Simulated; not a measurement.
# Al5Cu: what a guessed cell relaxes into

Where does this trial cell of Al5Cu go when cell and atoms are let free?

Computed with an electronic-structure code (DFT PBE, scalar-relativistic, plane waves, PAW, unless a step's input says otherwise).

1 further run of the same task is left out (it didn't finish).

### Step 1. The starting structure

It takes space group P-6m2 (No. 187, hexagonal). Conventional cell: a = 2.808 Å, b = 2.808 Å, c = 13.311 Å, α = 90.00°, β = 90.00°, γ = 120.00°. Al (site symmetry 3m) is surrounded by 9 Al at 2.75 to 2.81 Å and 3 Cu at 2.75 Å. Al (site symmetry -6m2) has 12 Al at 2.75 to 2.81 Å as nearest neighbours. Around Al (site symmetry 3m) lie 12 Al at 2.75 to 2.81 Å. Around Cu (site symmetry -6m2) lie 6 Al at 2.75 Å and 6 Cu at 2.81 Å.

Structure file:

```
CELL_PARAMETERS angstrom
2.80771 0.00000 0.00000
-1.40385 2.43155 0.00000
0.00000 0.00000 13.31137
ATOMIC_POSITIONS crystal
Al 0.33333 0.66667 0.66667
Al 0.33333 0.66667 0.00000
Al 0.33333 0.66667 0.33333
Al 0.66667 0.33333 0.83333
Al 0.66667 0.33333 0.16667
Cu 0.66667 0.33333 0.50000
```


### Step 2. A first look at the guess

File input.yaml:

```yaml
crystal:
  lattice:
    - [2.80770921, 0.0, 0.0]
    - [-1.4038546, 2.4315475, 0.0]
    - [0.0, 0.0, 13.3113749]
  atoms:
    - { symbol: Al, position: [0.33333333, 0.66666667, 0.66666667] }
    - { symbol: Al, position: [0.33333333, 0.66666667, 0.0] }
    - { symbol: Al, position: [0.33333333, 0.66666667, 0.33333333] }
    - { symbol: Al, position: [0.66666667, 0.33333333, 0.83333333] }
    - { symbol: Al, position: [0.66666667, 0.33333333, 0.16666667] }
    - { symbol: Cu, position: [0.66666667, 0.33333333, 0.5] }
basis:
  ecutwfc: 420
kpoints:
  mp_grid: { grid: [6, 6, 2] }
hamiltonian:
  xc: pbe
scf:
  occupations: { method: gaussian, width: 0.1 }
  lower_state_search: "off"
output:
  forces: true
  stress: true
  eigenvalues: true
```

On the command line:

```console
$ dft run input.yaml --threads 1 --pin off --max-ram 2560MiB --backend cpu --events-out ev --progress --plain --runs-dir out
```

Output (excerpt; [...] marks lines left out):

```text
Warning: RAYON_NUM_THREADS=1 ignored (pool sized by the plan → 1); use --threads N
[...]
Pseudopotentials: kind: paw
Pseudopotential: Al, paw, valence charge 3, recommended cutoff 420 eV (normal), Al.paw
Pseudopotential: Cu, paw, valence charge 19, recommended cutoff 420 eV (normal), Cu.paw
Functional definition: PBE
[...]
Crystal: 6 atoms, lattice volume = 90.878 Å³
Basis set: ecut = 420 eV, 1797 PW (Γ), exchange–correlation on 40×40×180 points (8 copies of the dense FFT grid, shifted against one another)
Bands: 23, of which v1, the nominal top of the filled ones, is band 17 counted from 1 (16 counted from 0)
Symmetry: 12 space group operations
Space group: P-6m2 (ITA 187), of the structure as read, at distance tolerance 4.5e-5 Å
[...]
SCF converged after 8 iterations
Free energy (F): -9312.556508 eV
[...]
E sigma→0 (E₀):  -9312.546879 eV
Entropy (-TS):   -0.019257 eV (-3.210 meV/atom)
Fermi energy:    9.545148 eV
[...]
--- Forces (eV/Å), atoms counted from 1 ---
  atom   1  Al     0.00000000     0.00000000    -0.88182150
  atom   2  Al     0.00000000    -0.00000000     0.00000000
  atom   3  Al    -0.00000000     0.00000000     0.88182150
  atom   4  Al    -0.00000000    -0.00000000    -0.31048355
  atom   5  Al    -0.00000000    -0.00000000     0.31048355
  atom   6  Cu    -0.00000000     0.00000000    -0.00000000
[...]
--- Stress (GPa, compression-positive) ---
        3.311343      -0.000000       0.000000
       -0.000000       3.311343      -0.000000
        0.000000      -0.000000       4.824039
  P = ⅓ Tr σ = 3.8156 GPa (38.156 kbar)
--- Band table (eV; the first three rows and the last of 14) ---
[... band rows left out ...]
[...]
```

Run time: 2.5 s. Hardware: 1 thread of Arm Neoverse V2, shared host; peak memory 0.29 GiB.

The probe gives pressure 3.8 GPa, largest force 0.88 eV/Å, gap on this mesh none (metal). A guess like this is first relaxed loosely on the coarse mesh.

(Part 1 of 3 ends here.)
